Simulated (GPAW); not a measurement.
# MgSi (P4/mmm) in GPAW: a series of runs

The runs below take MgSi through electron localisation function, single point, with PBE, LDA.

All numbers are computed with GPAW 26.7.0; they aren't measurements. Logs are shortened: lines on timing, memory, paths and dates and some standing lists are left out, and cuts for length are marked. The log counts tension as positive stress, the text compression.

### 1 The structure

It takes space group P4/mmm (No. 123, tetragonal). Conventional cell: a = 2.908 Å, b = 2.908 Å, c = 4.103 Å, α = 90.00°, β = 90.00°, γ = 90.00°. Si (site symmetry 4/mmm) has 8 Mg at 2.90 Å and 4 Si at 2.91 Å as nearest neighbours. Mg (site symmetry 4/mmm) has 8 Si at 2.90 Å and 4 Mg at 2.91 Å as nearest neighbours.

The cell comes from a database or a generator and needn't be the stable form of this composition.

### 2 Electron localisation function, PBE

The input, run.py:

```python
from ase.dft.bandgap import bandgap
from ase.io import read, write
from ase.units import Bohr, GPa
from gpaw import GPAW, PW
from gpaw.elf import elf_from_dft_calculation

atoms = read('POSCAR')

calc = GPAW(mode=PW(680),
            xc='PBE',
            kpts={'size': (5, 5, 4), 'gamma': True},
            occupations={'name': 'fermi-dirac', 'width': 0.01},
            setups={'Mg': '2'},
            nbands=-8,
            convergence={'density': 1e-05, 'energy': 1e-05},
            maxiter=150,
            txt='gpaw.txt')
atoms.calc = calc
energy = atoms.get_potential_energy()
forces = atoms.get_forces()
stress = atoms.get_stress()
calc.write('gs.gpw')
write('result.traj', atoms)
print(f'Energy: {energy:.6f} eV')
print('Forces (eV/A):')
print(forces.round(4))
print('Stress (GPa):', (stress / GPa).round(3))
print('Fermi level:', round(calc.get_fermi_level(), 4), 'eV')
print(f'Gap: {bandgap(calc)[0]:.4f} eV, direct: {bandgap(calc, direct=True)[0]:.4f} eV')

# fields on the real-space grid
write('density.cube', atoms, data=calc.get_pseudo_density() * Bohr**3)
write('potential.cube', atoms, data=calc.get_electrostatic_potential())
write('elf.cube', atoms, data=elf_from_dft_calculation(calc).data)
```

The input, POSCAR:

```
MgSi
1.0
    2.9083940000      0.0000000000      0.0000000000
    0.0000000000      2.9083940000      0.0000000000
    0.0000000000      0.0000000000      4.1034270000
Si Mg
1 1
Direct
    0.5000000000      0.5000000000      0.5000000000
    0.0000000000      0.0000000000      0.0000000000
```

Potentials or basis: GPAW PAW data sets (gpaw-data 1.2.1), other valence, pw.

On the command line:

```bash
OMP_NUM_THREADS=1 python run.py
```

gpaw.txt:

```text
__  _  _
 | _ |_)|_||  |
 |__||  | ||/\| - 26.7.0

Input parameters:
  mode=PW(ecut=680.0),
  convergence={'density': 1e-05, 'energy': 1e-05},
  kpts=MonkhorstPack(size=(5, 5, 4), gamma=True),
  maxiter=150,
  nbands=-8,
  occupations=Occupations(name='fermi-dirac', width=0.01),
  setups={'Mg': '2'},
  xc=XC(name='PBE')

Diagonalizing LCAO Hamiltonian
Converting LCAO to pw mode
   .------.
  /|      |
 * |      |
 | | Si   |
 | |      |
 | .------.
 |/      /
 Mg-----*

Atoms  # Å, Bohr magnetons
|   | symbol |        x |        y |        z |    initial magnetic moments |
|---|--------|----------|----------|----------|-----------------------------|
| 0 |     Si | 1.454197 | 1.454197 | 2.051713 | ( 0.0000,  0.0000,  0.0000) |
| 1 |     Mg | 0.000000 | 0.000000 | 0.000000 | ( 0.0000,  0.0000,  0.0000) |

Unit cell  # Å
| periodic |        x |        y |        z |  lengths |    angles |
|----------|----------|----------|----------|----------|-----------|
|      yes | 2.908394 | 0.000000 | 0.000000 | 2.908394 | 90.000000 |
|      yes | 0.000000 | 2.908394 | 0.000000 | 2.908394 | 90.000000 |
|      yes | 0.000000 | 0.000000 | 4.103427 | 4.103427 | 90.000000 |

Number of symmetries: 16
Symmetry operations  # r_c * U_cc + t_c -> r_c
|    | kind |            matrix            |
|----|------|------------------------------|
|  0 |  E   |  1, 0, 0,  0, 1, 0,  0, 0, 1 |
|  1 |  σ   |  1, 0, 0,  0, 1, 0,  0, 0,-1 |
|  2 |  σ   |  1, 0, 0,  0,-1, 0,  0, 0, 1 |
|  3 |  C2  |  1, 0, 0,  0,-1, 0,  0, 0,-1 |
|  4 |  σ   |  0, 1, 0,  1, 0, 0,  0, 0, 1 |
|  5 |  C2  |  0, 1, 0,  1, 0, 0,  0, 0,-1 |
|  6 |  C4  |  0, 1, 0, -1, 0, 0,  0, 0, 1 |
|  7 |  S4  |  0, 1, 0, -1, 0, 0,  0, 0,-1 |
|  8 |  C4  |  0,-1, 0,  1, 0, 0,  0, 0, 1 |
|  9 |  S4  |  0,-1, 0,  1, 0, 0,  0, 0,-1 |
| 10 |  σ   |  0,-1, 0, -1, 0, 0,  0, 0, 1 |
| 11 |  C2  |  0,-1, 0, -1, 0, 0,  0, 0,-1 |
| 12 |  σ   | -1, 0, 0,  0, 1, 0,  0, 0, 1 |
| 13 |  C2  | -1, 0, 0,  0, 1, 0,  0, 0,-1 |
| 14 |  C2  | -1, 0, 0,  0,-1, 0,  0, 0, 1 |
| 15 |  i   | -1, 0, 0,  0,-1, 0,  0, 0,-1 |

BZ-sampling:
  Number of BZ points: 100
  Number of IBZ points: 18

  Monkhorst-Pack size: [5, 5, 4]
  Monkhorst-Pack shift: [0.0, 0.0, 0.125]

K-points  # in reciprocal-cell coordinates
|     |                                coordinates |     weight |
|-----|--------------------------------------------|------------|
|   0 | (  0.00000000,   0.00000000,   0.00000000) | 0.01000000 |
|   1 | (  0.00000000,   0.00000000,   0.25000000) | 0.02000000 |
|   2 | (  0.00000000,   0.00000000,   0.50000000) | 0.01000000 |
|   3 | (  0.20000000,   0.00000000,   0.00000000) | 0.04000000 |
|   4 | (  0.20000000,   0.00000000,   0.25000000) | 0.08000000 |
|   5 | (  0.20000000,   0.00000000,   0.50000000) | 0.04000000 |
|   6 | (  0.20000000,   0.20000000,   0.00000000) | 0.04000000 |
|   7 | (  0.20000000,   0.20000000,   0.25000000) | 0.08000000 |
|   8 | (  0.20000000,   0.20000000,   0.50000000) | 0.04000000 |
|   9 | (  0.40000000,   0.00000000,   0.00000000) | 0.04000000 |
| ... |                                            |            |
|  17 | (  0.40000000,   0.40000000,   0.50000000) | 0.04000000 |

Plane wave coefficients: 1417
Cutoff: 680.0 eV

Spin-components: 1 (collinear spins)
Bands:           11
Projectors:      8
Spin-degeneracy: 2
Datatype:        complex128

Parallelization:
  kpt:    1
  domain: 1
  band:   1

Density:
  Valence electrons: 6.0
  Components: 1
  Grid points: [18 18 25]
  Charge: 0.0  # |e|

Potential:
  Grid points: [18 18 25]

species:
  Si:
    name:    Silicon
    Z:       14.0
    valence: 4
    core:    10
    charge:  0.0  # [|e|]
    compensation charges:
      type: gauss
      rc: 0.33  # [Å]
      lmax: 2
    cutoffs:
      filter: 1.86  # [Å]
      core: 2.06  # [Å]
    projectors
    | kind |    occ | energy [eV] | rcut [Å] |
    |------|--------|-------------|----------|
    |   3s |  2.000 |     -10.812 |    1.058 |
    |   3p |  2.000 |      -4.081 |    1.058 |
    |    s |        |      16.399 |    1.058 |
    |    p |        |      23.130 |    1.058 |
    |    d |        |       0.000 |    1.058 |

    Using partial waves for Si as LCAO basis

  Mg:
    name:    Magnesium
    Z:       12.0
    valence: 2
    core:    10
    charge:  0.0  # [|e|]
    compensation charges:
      type: gauss
      rc: 0.32  # [Å]
      lmax: 2
    cutoffs:
      filter: 1.86  # [Å]
      core: 2.86  # [Å]
    projectors
    | kind |    occ | energy [eV] | rcut [Å] |
    |------|--------|-------------|----------|
    |   3s |  2.000 |      -4.705 |    1.005 |
    |   3p |  0.000 |      -1.330 |    1.058 |
    |    s |        |      22.506 |    1.005 |

    Using partial waves for Mg as LCAO basis

Reference energy: -13335.989128  # eV

eigensolver:
  PPCG
  Converge bands: occupied
  niter=2

density mixing:
  MSR1-Mixer
  Pratt-step length: 0.05
  Maximum mixing coefficient: 0.75
  Old densities: 10
  SVD Regularization: 0.005
  Good broyden scale: 1.0
  Trust region scale: 1.0
  Backstep threshold: 4.0
  History deletion threshold: 6.0
  Fourier metric: weight=20.0, sigma=0.015

occupation numbers:
  Fermi-Dirac:
    width: 0.0100  # eV

poisson solver:
  ecut: 5440.0  # eV

xc functional:
  name: PBE with 2 nearest neighbor stencil

convergence criteria:
- Maximum integral of absolute [dens]ity change: 1e-05 electrons / valence electron
- Maximum [total energy] change in last 3 cyles: 1e-05 eV / valence electron
- Maximum integral of absolute [eigenst]ate change: 4e-08 eV^2 / valence electron
maximum number of iterations: 150

SCF iterations
|iter     | |      energy | eigst |  dens |
|---------|-|-------------|-------|-------|
|iter:   1| |   -6.601296 | -0.20 |       |
|iter:   2| |   -6.588816 | -2.98 | -0.93 |
|iter:   3| |   -6.515083 | -2.87 | -0.96 |
|iter:   4| |   -6.513061 | -4.30 | -1.50 |
|iter:   5| |   -6.513030 | -5.69 | -2.17 |
|iter:   6| |   -6.513028c| -6.87 | -2.79 |
|iter:   7| |   -6.513028c| -8.34c| -3.70 |
|iter:   8| |   -6.513028c| -8.39c| -4.55 |
|iter:   9| |   -6.513028c| -9.29c| -5.13c|

Converged in 9 steps
Energy contributions relative to reference atoms: (reference = -13335.989128)

Energy contributions:
  Kinetic:           6.023309
  Coulomb:          -3.072624
  Zero:              0.008417
  External:          0.000000
  Xc:               -9.471808
  Entropy:          -0.000646
  Spinorbit:         0.000000
  ----------------------------
  Free energy:      -6.513351
  Extrapolated:     -6.513028

dipole moment: (-4.197038, -4.197038, -5.921563)  # |e|*Ang

Fermi level: 6.491
Eigenvalues  # (at kpt = [0.000, 0.000, 0.000])
| band index |      eig [eV] | occ [0-2] |
|------------|---------------|-----------|
|          0 |        -4.788 |     2.000 |
|          1 |         3.644 |     2.000 |
|          2 |         5.537 |     2.000 |
|          3 |        10.826 |     0.000 |
|          4 |        10.826 |     0.000 |
|          5 |        12.028 |     0.000 |
|          6 |        14.887 |     0.000 |
|          7 |        19.230 |     0.000 |
|          8 |        19.379 |     0.000 |
|          9 |        20.042 |     0.000 |
|         10 |        20.879 |     0.000 |

No gap
No difference between direct/indirect transitions

Forces  # eV/Ang
|        x |       y |       z |
|----------|---------|---------|
| -0.00000 | 0.00000 | 0.00000 |  # Si   0
| -0.00000 | 0.00000 | 0.00000 |  # Mg   1

Stress tensor  # eV/Ang^3
|        x |        y |         z |
|----------|----------|-----------|
| 0.002296 | 0.000000 |  0.000000 |
| 0.000000 | 0.002296 |  0.000000 |
| 0.000000 | 0.000000 | -0.023064 |

# Writing to gs.gpw (mode='')
```

Run time: 3.8 s. Hardware: 1 thread of Intel Xeon 6975P-C (Granite Rapids), shared host; peak memory 0.13 GiB.

What came out:

```yaml
Free_energy: -6.5134 eV
Pressure: 1.0 GPa
Band_gap_on_the_k_mesh: none (metal or under the smearing width)
```

Caveat: the k mesh is coarse (spacing up to 0.43 Å⁻¹), so the values aren't converged; the cutoff is short for stress and forces, so pressures can be off by a GPa or more.

### 3 Single point, LDA

The input, run.py:

```python
from ase.dft.bandgap import bandgap
from ase.io import read, write
from ase.units import GPa
from gpaw import GPAW, PW

atoms = read('POSCAR')

calc = GPAW(mode=PW(550),
            xc='LDA',
            kpts={'size': (7, 7, 5), 'gamma': True},
            occupations={'name': 'fermi-dirac', 'width': 0.05},
            nbands=15,
            maxiter=120,
            txt='gpaw.txt')
atoms.calc = calc
energy = atoms.get_potential_energy()
forces = atoms.get_forces()
stress = atoms.get_stress()
calc.write('gs.gpw')
write('result.traj', atoms)
print(f'Energy: {energy:.6f} eV')
print('Forces (eV/A):')
print(forces.round(4))
print('Stress (GPa):', (stress / GPa).round(3))
print('Fermi level:', round(calc.get_fermi_level(), 4), 'eV')
print(f'Gap: {bandgap(calc)[0]:.4f} eV, direct: {bandgap(calc, direct=True)[0]:.4f} eV')
```

POSCAR is that of step 2.

Potentials or basis: the program's PAW data sets (release 1.2.1) made for this functional, pw.

On the command line:

```bash
OMP_NUM_THREADS=1 python run.py
```

gpaw.txt:

```text
__  _  _
 | _ |_)|_||  |
 |__||  | ||/\| - 26.7.0

Input parameters:
  mode=PW(ecut=550.0),
  kpts=MonkhorstPack(size=(7, 7, 5), gamma=True),
  maxiter=120,
  nbands=15,
  occupations=Occupations(name='fermi-dirac', width=0.05),
  xc=XC(name='LDA')

Diagonalizing LCAO Hamiltonian
Converting LCAO to pw mode
   .------.
  /|      |
 * |      |
 | | Si   |
 | |      |
 | .------.
 |/      /
 Mg-----*

Atoms  # Å, Bohr magnetons
|   | symbol |        x |        y |        z |    initial magnetic moments |
|---|--------|----------|----------|----------|-----------------------------|
| 0 |     Si | 1.454197 | 1.454197 | 2.051713 | ( 0.0000,  0.0000,  0.0000) |
| 1 |     Mg | 0.000000 | 0.000000 | 0.000000 | ( 0.0000,  0.0000,  0.0000) |

Unit cell  # Å
| periodic |        x |        y |        z |  lengths |    angles |
|----------|----------|----------|----------|----------|-----------|
|      yes | 2.908394 | 0.000000 | 0.000000 | 2.908394 | 90.000000 |
|      yes | 0.000000 | 2.908394 | 0.000000 | 2.908394 | 90.000000 |
|      yes | 0.000000 | 0.000000 | 4.103427 | 4.103427 | 90.000000 |

Number of symmetries: 16
Symmetry operations  # r_c * U_cc + t_c -> r_c
|    | kind |            matrix            |
|----|------|------------------------------|
|  0 |  E   |  1, 0, 0,  0, 1, 0,  0, 0, 1 |
|  1 |  σ   |  1, 0, 0,  0, 1, 0,  0, 0,-1 |
|  2 |  σ   |  1, 0, 0,  0,-1, 0,  0, 0, 1 |
|  3 |  C2  |  1, 0, 0,  0,-1, 0,  0, 0,-1 |
[... 129 lines left out ...]
    width: 0.0500  # eV

poisson solver:
  ecut: 4400.0  # eV

xc functional:
  name: None

convergence criteria:
- Maximum [total energy] change in last 3 cyles: 0.0005 eV / valence electron
- Maximum integral of absolute [dens]ity change: 0.0001 electrons / valence electron
- Maximum integral of absolute [eigenst]ate change: 4e-08 eV^2 / valence electron
maximum number of iterations: 120

SCF iterations
|iter     | |      energy | eigst |  dens |
|---------|-|-------------|-------|-------|
|iter:   1| |   -7.844548 | +0.05 |       |
|iter:   2| |   -7.831489 | -2.81 | -1.33 |
|iter:   3| |   -7.768372 | -2.49 | -1.35 |
|iter:   4| |   -7.766562 | -3.67 | -2.01 |
|iter:   5| |   -7.766575c| -5.62 | -2.90 |
|iter:   6| |   -7.766572c| -7.25 | -3.64 |
|iter:   7| |   -7.766572c| -8.20c| -4.02c|

Converged in 7 steps
Energy contributions relative to reference atoms: (reference = -13285.943200)

Energy contributions:
  Kinetic:           2.194696
  Coulomb:           0.163681
  Zero:             -0.089696
  External:          0.000000
  Xc:              -10.033330
  Entropy:          -0.003845
  Spinorbit:         0.000000
  ----------------------------
  Free energy:      -7.768494
  Extrapolated:     -7.766572

dipole moment: (-4.218474, -4.218474, -5.951807)  # |e|*Ang

Fermi level: 6.204
Eigenvalues  # (at kpt = [0.000, 0.000, 0.000])
| band index |      eig [eV] | occ [0-2] |
|------------|---------------|-----------|
|          0 |       -69.269 |     2.000 |
|          1 |       -36.706 |     2.000 |
|          2 |       -36.704 |     2.000 |
|          3 |       -36.704 |     2.000 |
|          4 |        -4.998 |     2.000 |
|          5 |         3.441 |     2.000 |
|          6 |         5.258 |     2.000 |
|          7 |        10.518 |     0.000 |
|          8 |        10.518 |     0.000 |
|          9 |        11.702 |     0.000 |
|         10 |        14.500 |     0.000 |
|         11 |        18.694 |     0.000 |
|         12 |        18.695 |     0.000 |
|         13 |        19.123 |     0.000 |
|         14 |        19.776 |     0.000 |

No gap
No difference between direct/indirect transitions

Forces  # eV/Ang
|        x |        y |       z |
|----------|----------|---------|
|  0.00000 |  0.00000 | 0.00000 |  # Si   0
| -0.00000 | -0.00000 | 0.00000 |  # Mg   1

Stress tensor  # eV/Ang^3
|        x |        y |        z |
|----------|----------|----------|
| 0.030041 | 0.000000 | 0.000000 |
| 0.000000 | 0.030041 | 0.000000 |
| 0.000000 | 0.000000 | 0.013572 |

# Writing to gs.gpw (mode='')
```

stdout:

```text
Energy: -7.766572 eV
Forces (eV/A):
[[ 0.  0.  0.]
 [-0. -0.  0.]]
Stress (GPa): [4.813 4.813 2.174 0.    0.    0.   ]
Fermi level: 6.2045 eV
Gap: 0.0000 eV, direct: 0.0000 eV
```

Run time: 5.9 s. Hardware: 1 thread of Arm Neoverse V1, shared host; peak memory 0.16 GiB.

The run converged, but some of its settings lie outside the range that counts as converged, so its numbers aren't taken as properties of the crystal.

Results:

- Free energy: -7.7685 eV
- Pressure: -3.9 GPa
- Band gap on the k mesh: none (metal or under the smearing width)

Caveat: the cutoff is short for stress and forces, so pressures can be off by a GPa or more.

[end of part 1 of 2]
